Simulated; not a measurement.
# Sr2NCl: response to strain, part 2 of 2

Sr2NCl is deformed so: zz strain of -2 %. What stress and forces result, by LAPW, PAW and all-electron datasets made for the crystal?

DFT PBEsol; a database cell (COD). «Crystal datasets» are all-electron PAW datasets made for this crystal.

**5. Datasets made for this crystal**

Input file input.yaml:

```yaml
crystal:
  lattice:
    - [1.9442986176, 1.1225413302, 6.826582]
    - [-1.9442986176, 1.1225413302, 6.826582]
    - [0.0, -2.2450826605, 6.826582]
  atoms:
    - { symbol: Sr, position: [0.2308, 0.2308, 0.2308] }
    - { symbol: Sr, position: [0.7692, 0.7692, 0.7692] }
    - { symbol: "N", position: [0.5, 0.5, 0.5] }
    - { symbol: Cl, position: [0.0, 0.0, 0.0] }
kpoints:
  mp_grid: { grid: [9, 9, 9] }
scf:
  occupations: { method: fermi_dirac, width: 0.02 }
hamiltonian:
  xc: pbesol
  pseudopotentials: { kind: all_electron, datasets: crystal }
output:
  forces: true
  stress: true
  eigenvalues: true
  efg: { contact_densities: true }
```

Started as:

```console
> dft run input.yaml --threads 1 --pin off --max-ram 4096MiB --backend cpu --events-out ev --progress --plain --runs-dir out
```

Standard output:

```text
basis.fft_grid_basis auto: the FFT boxes are laid along the combinations [[1, 0, -1], [0, 1, -1], [0, 0, 1]] of the cell's own vectors, 3.889, 3.889 and 7.186 Å long. The dense box has 24×24×40 points. Along the cell's own vectors, as sized, it would have 40×40×40, 2.78 times as many. Of the 12 symmetry operations that the crystal satisfies within crystal.symmetry.tolerance (time reversal apart; of a slab, those that keep its plane) the dense box along the cell's own vectors carries 12, and the one as laid loses 8 of those. basis.fft_grid_basis: typed keeps the cell's own vectors: state it where this run's energies or levels are differenced outside the engine with another run's, or held beside a run that keeps those vectors.
hamiltonian.pseudopotentials.datasets: crystal makes datasets for this crystal and solves the spheres of its atoms anew in each pass: cutoff 260.0 eV, the density's 1040.0 eV; for an error of 0.50 meV an atom under PBE, 2.0 meV for the cell; an energy difference from a run of another recipe may be off by several times the error for the cell, under r2SCAN by more, where some 0.1 meV an atom stays at smaller errors; N in spheres of 1.222 Å, 5 of its electrons in bands; Cl in spheres of 1.376 Å, 7 of its electrons in bands; Sr in spheres of 1.376 Å, 10 of its electrons in bands
Sr: output.efg is read without spin–orbit coupling, which moves field gradients at and beside such atoms by some per cent and up to a factor of two; PAW files take it under magnetization.noncollinear and magnetization.spin_orbit
Engine: dft
Pseudopotentials: kind: all_electron
Pseudopotential: Sr, paw, valence charge 10, recommended cutoff 260 eV (normal), Koelling and Harmon's equation, gaussian nucleus
Pseudopotential: N, paw, valence charge 5, recommended cutoff 260 eV (normal), Koelling and Harmon's equation, gaussian nucleus
Pseudopotential: Cl, paw, valence charge 7, recommended cutoff 260 eV (normal), Koelling and Harmon's equation, gaussian nucleus
Functional definition: PBEsol
  exchange = pbesol_x
  correlation = pbesol_c
Crystal: 4 atoms, lattice volume = 89.396 Å³
Basis set: ecut = 260 eV, 839 PW (Γ), FFT grids on a1−a3, a2−a3, a3, exchange–correlation on 48×48×80 points (8 copies of the dense FFT grid, shifted against one another)
Bands: 20, of which v1, the nominal top of the filled ones, is band 16 counted from 1 (15 counted from 0)
Symmetry: 12 space group operations
Space group: R-3m (ITA 166), of the structure as read, at distance tolerance 4.5e-5 Å
k-points: 85 of 729
Non-local potential: Sr, projectors of the file, l = 0: 2, l = 1: 2, l = 2: 2
Non-local potential: N, projectors of the file, l = 0: 1, l = 1: 2
Non-local potential: Cl, projectors of the file, l = 0: 1, l = 1: 1
PAW form: soft (Blöchl's): semilocal exchange-correlation on the pseudo side does not see the compensation charge
PAW one-centre angular grid: Sr, 110 points (default); XC on its mesh's 1893 points in the sphere
PAW one-centre angular grid: N, 110 points (default); XC on its mesh's 2023 points in the sphere
PAW one-centre angular grid: Cl, 110 points (default); XC on its mesh's 1981 points in the sphere
Initial density: superposition of atomic densities (neutral atoms: chi_scale 0, normalization atom)
Initial wavefunctions: pseudopotential atomic-orbital guess
Functional: x = pbesol(κ = 0.804, μ = 0.12345679012345678), c = pbesol(β = 0.046)
iter 1 solved again at ethr=5.99e-2 eV; its pass at ethr=1.00e-1 eV (dr2=1.92e1 eV) is discarded
SCF iter   1: F=—  HF=-186968.725007 eV  |F-HF|=—  |Δ(HF+E_count)|=         —  Δρ=1.05e-1  dr2=1.92e1  ethr=5.99e-2  ⟨swp⟩=2.1  Hψ=8993  notcnv=0
preconditioner: auto → Resta (q_TF=auto, 2.299 Å⁻¹)  ε∞=3.1  [insulator: Δε(μ)=3.878 eV  Ē_g=14.251 eV  σ=0.020 eV  W_gap=1.00  n_scr=22 (ndim 8)  ℏωp=20.8 eV  f_vac=0.000  D(μ)=0.00/eV (n_scr^D=0)  ε∞_Penn≈3.1]
SCF iter   2: F=—  HF=-186964.888139 eV  |F-HF|=—  |Δ(HF+E_count)|=    3.84e0  Δρ=5.59e-2  dr2=2.22e0  ethr=5.99e-2  ⟨swp⟩=4.3  Hψ=4335  notcnv=0  defer=5
SCF iter   3: F=—  HF=-186964.369776 eV  |F-HF|=—  |Δ(HF+E_count)|=   5.18e-1  Δρ=1.78e-2  dr2=6.61e-1  ethr=6.94e-3  ⟨swp⟩=4.2  Hψ=4172  notcnv=0  defer=8
SCF iter   4: F=—  HF=-186964.193208 eV  |F-HF|=—  |Δ(HF+E_count)|=   1.77e-1  Δρ=8.57e-3  dr2=9.47e-2  ethr=2.06e-3  ⟨swp⟩=4.9  Hψ=4784  notcnv=0  defer=41
iter 5 solved again at ethr=1.18e-5 eV; its pass at ethr=2.96e-4 eV (dr2=3.78e-3 eV) is discarded
SCF iter   5: F=—  HF=-186964.183937 eV  |F-HF|=—  |Δ(HF+E_count)|=   9.27e-3  Δρ=1.90e-3  dr2=3.69e-3  ethr=1.18e-5  ⟨swp⟩=4.2  Hψ=8400  notcnv=0  defer=56
SCF iter   6: F=—  HF=-186964.184029 eV  |F-HF|=—  |Δ(HF+E_count)|=   9.20e-5  Δρ=6.13e-4  dr2=1.06e-3  ethr=1.15e-5  ⟨swp⟩=3.9  Hψ=3950  notcnv=0  defer=26
SCF iter   7: F=—  HF=-186964.183991 eV  |F-HF|=—  |Δ(HF+E_count)|=   3.89e-5  Δρ=1.95e-4  dr2=6.18e-5  ethr=3.30e-6  ⟨swp⟩=3.6  Hψ=3701  notcnv=0  defer=21
SCF iter   8: F=—  HF=-186964.183996 eV  |F-HF|=—  |Δ(HF+E_count)|=   5.85e-6  Δρ=4.17e-5  dr2=1.59e-6  ethr=1.93e-7  ⟨swp⟩=3.8  Hψ=3965  notcnv=0  defer=11
SCF iter   9: F=—  HF=-186964.184000 eV  |F-HF|=—  |Δ(HF+E_count)|=   4.11e-6  Δρ=2.35e-5  dr2=7.88e-7  ethr=4.97e-9  ⟨swp⟩=3.6  Hψ=4063  notcnv=0  defer=5
SCF iter  10: F=-186964.184000 eV  HF=-186964.184000 eV  |F-HF|=3.20e-9  |Δ(HF+E_count)|=   7.93e-8  Δρ=3.09e-6  dr2=1.27e-8  ethr=2.46e-9  ⟨swp⟩=3.2  Hψ=3380  notcnv=0  defer=6
SCF 1 converged in 10 iterations: F = -186964.184000 eV  dr2 = 1.27e-8
  Residual-converged pass: ⟨swp⟩=4.5  Hψ=5488  notcnv=0  max |occ|·‖R‖ = 6.6e-6 eV (tolerance 6.7e-6 eV)  dr2=1.01e-8  dr2_onsite=2.89e-9  max |Δocc| = 0.0e0
SCF converged after 10 iterations
Free energy (F): -186964.184000 eV
Harris-Foulkes:  -186964.184000 eV  (|F-HF|=3.20e-9)
Internal energy: -186964.184000 eV  (E = F + TS)
E sigma→0 (E₀):  -186964.184000 eV
Past the cutoff: the bands carry plane waves up to 1.75 times it, of which those up to 1.5 times it add -0.000177 eV an atom, each by itself; the spheres take 0.000046 eV an atom off the energy for waves past 1.75 times it
By the cutoff:   a pressure is off by up to 0.004 GPa (1.2 times the spheres' own share and the shells' term, over an atom's volume, and 0.004 GPa: a bound that held against runs at twice the plane waves)
Past the cutoffs: a stress includes 0.0008 GPa for waves and charges beyond them, in addition to the slope of what the spheres take
In the spheres:  the bands' charges fall short by 2.0e-6 e at most (sound up to 1e-3)
Fermi energy:    9.918018 eV
--- Per-component energies (eV) ---
  The terms above E_closure are by the made datasets' own strengths, without shells solved beside the bands.
--- Forces (eV/Å), atoms counted from 1 ---
  atom   1  Sr    -0.00000000    -0.00000000     0.02989102
  atom   2  Sr     0.00000000     0.00000000    -0.02989102
  atom   3  N     -0.00000000     0.00000000     0.00000000
  atom   4  Cl     0.00000000     0.00000000     0.00000000
  max |Σ_I F_I| component: 1.99e-29 eV/Å
--- Stress (GPa, compression-positive) ---
       -0.770795       0.000000      -0.000000
        0.000000      -0.770795      -0.000000
       -0.000000      -0.000000       1.331087
  P = ⅓ Tr σ = -0.0702 GPa (-0.702 kbar)
--- PAW observables at the nuclei: V_zz in 10²¹ V/m², potentials from the cell's mean, atoms counted from 1 ---
  atom   1  Sr V_zz =    +3.632667   η = 0.0000   by run symmetry: allowed
            electrostatic potential = -5507.840632 V   contact ρ = 400453.991321 e/Å³
  atom   2  Sr V_zz =    +3.632667   η = 0.0000   by run symmetry: allowed
            electrostatic potential = -5507.840632 V   contact ρ = 400453.991321 e/Å³
  atom   3  N  V_zz =    +0.894744   η = 0.0000   by run symmetry: allowed
            electrostatic potential = -515.812309 V   contact ρ = 1406.465144 e/Å³
  atom   4  Cl V_zz =    +1.142684   η = 0.0000   by run symmetry: allowed
            electrostatic potential = -1774.969618 V   contact ρ = 24040.981246 e/Å³
--- Band table (eV; the first three rows and the last of 85) ---
  k-point 0: bands = ["-24.6981", "-24.5893", "-8.0534", "-6.6022", "-6.6022", "-6.5789", "-6.5760", "-6.4913", "-6.4913", "-1.3361", "3.9662", "5.0819", "5.0819", "8.1293", "8.7770", "8.7770", "11.0810", "12.5385"]
  k-point 1: bands = ["-24.6904", "-24.5876", "-7.9936", "-6.8424", "-6.7110", "-6.6256", "-6.5338", "-6.4942", "-6.3010", "-1.3155", "4.0179", "4.8988", "5.0483", "8.1835", "8.5612", "8.7946", "11.5725", "12.6598"]
  k-point 2: bands = ["-24.6701", "-24.5843", "-7.8365", "-7.1223", "-6.8930", "-6.6790", "-6.5380", "-6.5069", "-6.1924", "-1.2604", "4.1157", "4.4502", "4.9637", "8.2938", "8.4225", "8.8408", "12.1553", "12.4100"]
  k-point 84: bands = ["-24.6875", "-24.5907", "-7.8103", "-7.3191", "-6.6372", "-6.6274", "-6.5421", "-6.4924", "-6.0467", "-1.3510", "4.0856", "4.8916", "5.0622", "7.7895", "8.6531", "8.7145", "11.9907", "12.9937"]
```

Run time: 21 s. Hardware: 1 thread of Arm Neoverse V2, shared host; peak memory 0.69 GiB.

In short: pressure -0.07 GPa; gap on the k mesh 1.78 eV (an odd mesh misses the zone boundary); largest force 0.030 eV/Å; Vzz Sr1 3.63 (η = 0.00), N3 0.89 (η = 0.00), Cl4 1.14 (η = 0.00) (10²¹ V/m²).

**6. Side by side**

Stress (GPa, compression positive):

```csv
method,xx,yy,zz,yz,xz,xy
LAPW,-0.77,-0.77,1.33,0.00,0.00,0.00
PAW,-0.77,-0.77,1.33,0.00,0.00,0.00
crystal datasets,-0.77,-0.77,1.33,0.00,0.00,0.00
```

Forces (eV/Å):

```csv
atom,LAPW x,LAPW y,LAPW z,PAW x,PAW y,PAW z,crystal datasets x,crystal datasets y,crystal datasets z
Sr1,0.000,0.000,0.030,0.000,0.000,0.030,0.000,0.000,0.030
Sr2,0.000,0.000,-0.030,0.000,0.000,-0.030,0.000,0.000,-0.030
N3,0.000,0.000,0.000,0.000,0.000,0.000,0.000,0.000,0.000
Cl4,0.000,0.000,0.000,0.000,0.000,0.000,0.000,0.000,0.000
```

| method | pressure (GPa) | gap on the k mesh (eV) | largest force (eV/Å) | Vzz Sr1 (10²¹ V/m²) | Vzz N3 (10²¹ V/m²) | Vzz Cl4 (10²¹ V/m²) | SCF cycles, all passes |
| --- | --- | --- | --- | --- | --- | --- | --- |
| LAPW | -0.07 | 1.78 | 0.030 | – | – | – | 10 |
| PAW | -0.07 | 1.78 | 0.030 | 3.69 | 0.89 | 1.15 | 7 |
| crystal datasets | -0.07 | 1.78 | 0.030 | 3.63 | 0.89 | 1.14 | 10 |

**7. What came out**

What follows sums up all 2 parts.

| quantity | value |
| --- | --- |
| pressure | LAPW -0.07, PAW -0.07, crystal datasets -0.07 GPa |
| largest shear or deviatoric stress (LAPW) | 1.40 GPa |

The largest part of the stress beyond the pressure is 1.40 GPa in size, in the zz component; the atoms are carried along and not relaxed. No run of the undeformed cell stands beside it, so the pressure holds what the given cell had before the change. PAW: stress within 0.01 GPa of LAPW, forces within 1 meV/Å. Crystal datasets: stress within 0.01 GPa of LAPW, forces within 1 meV/Å.
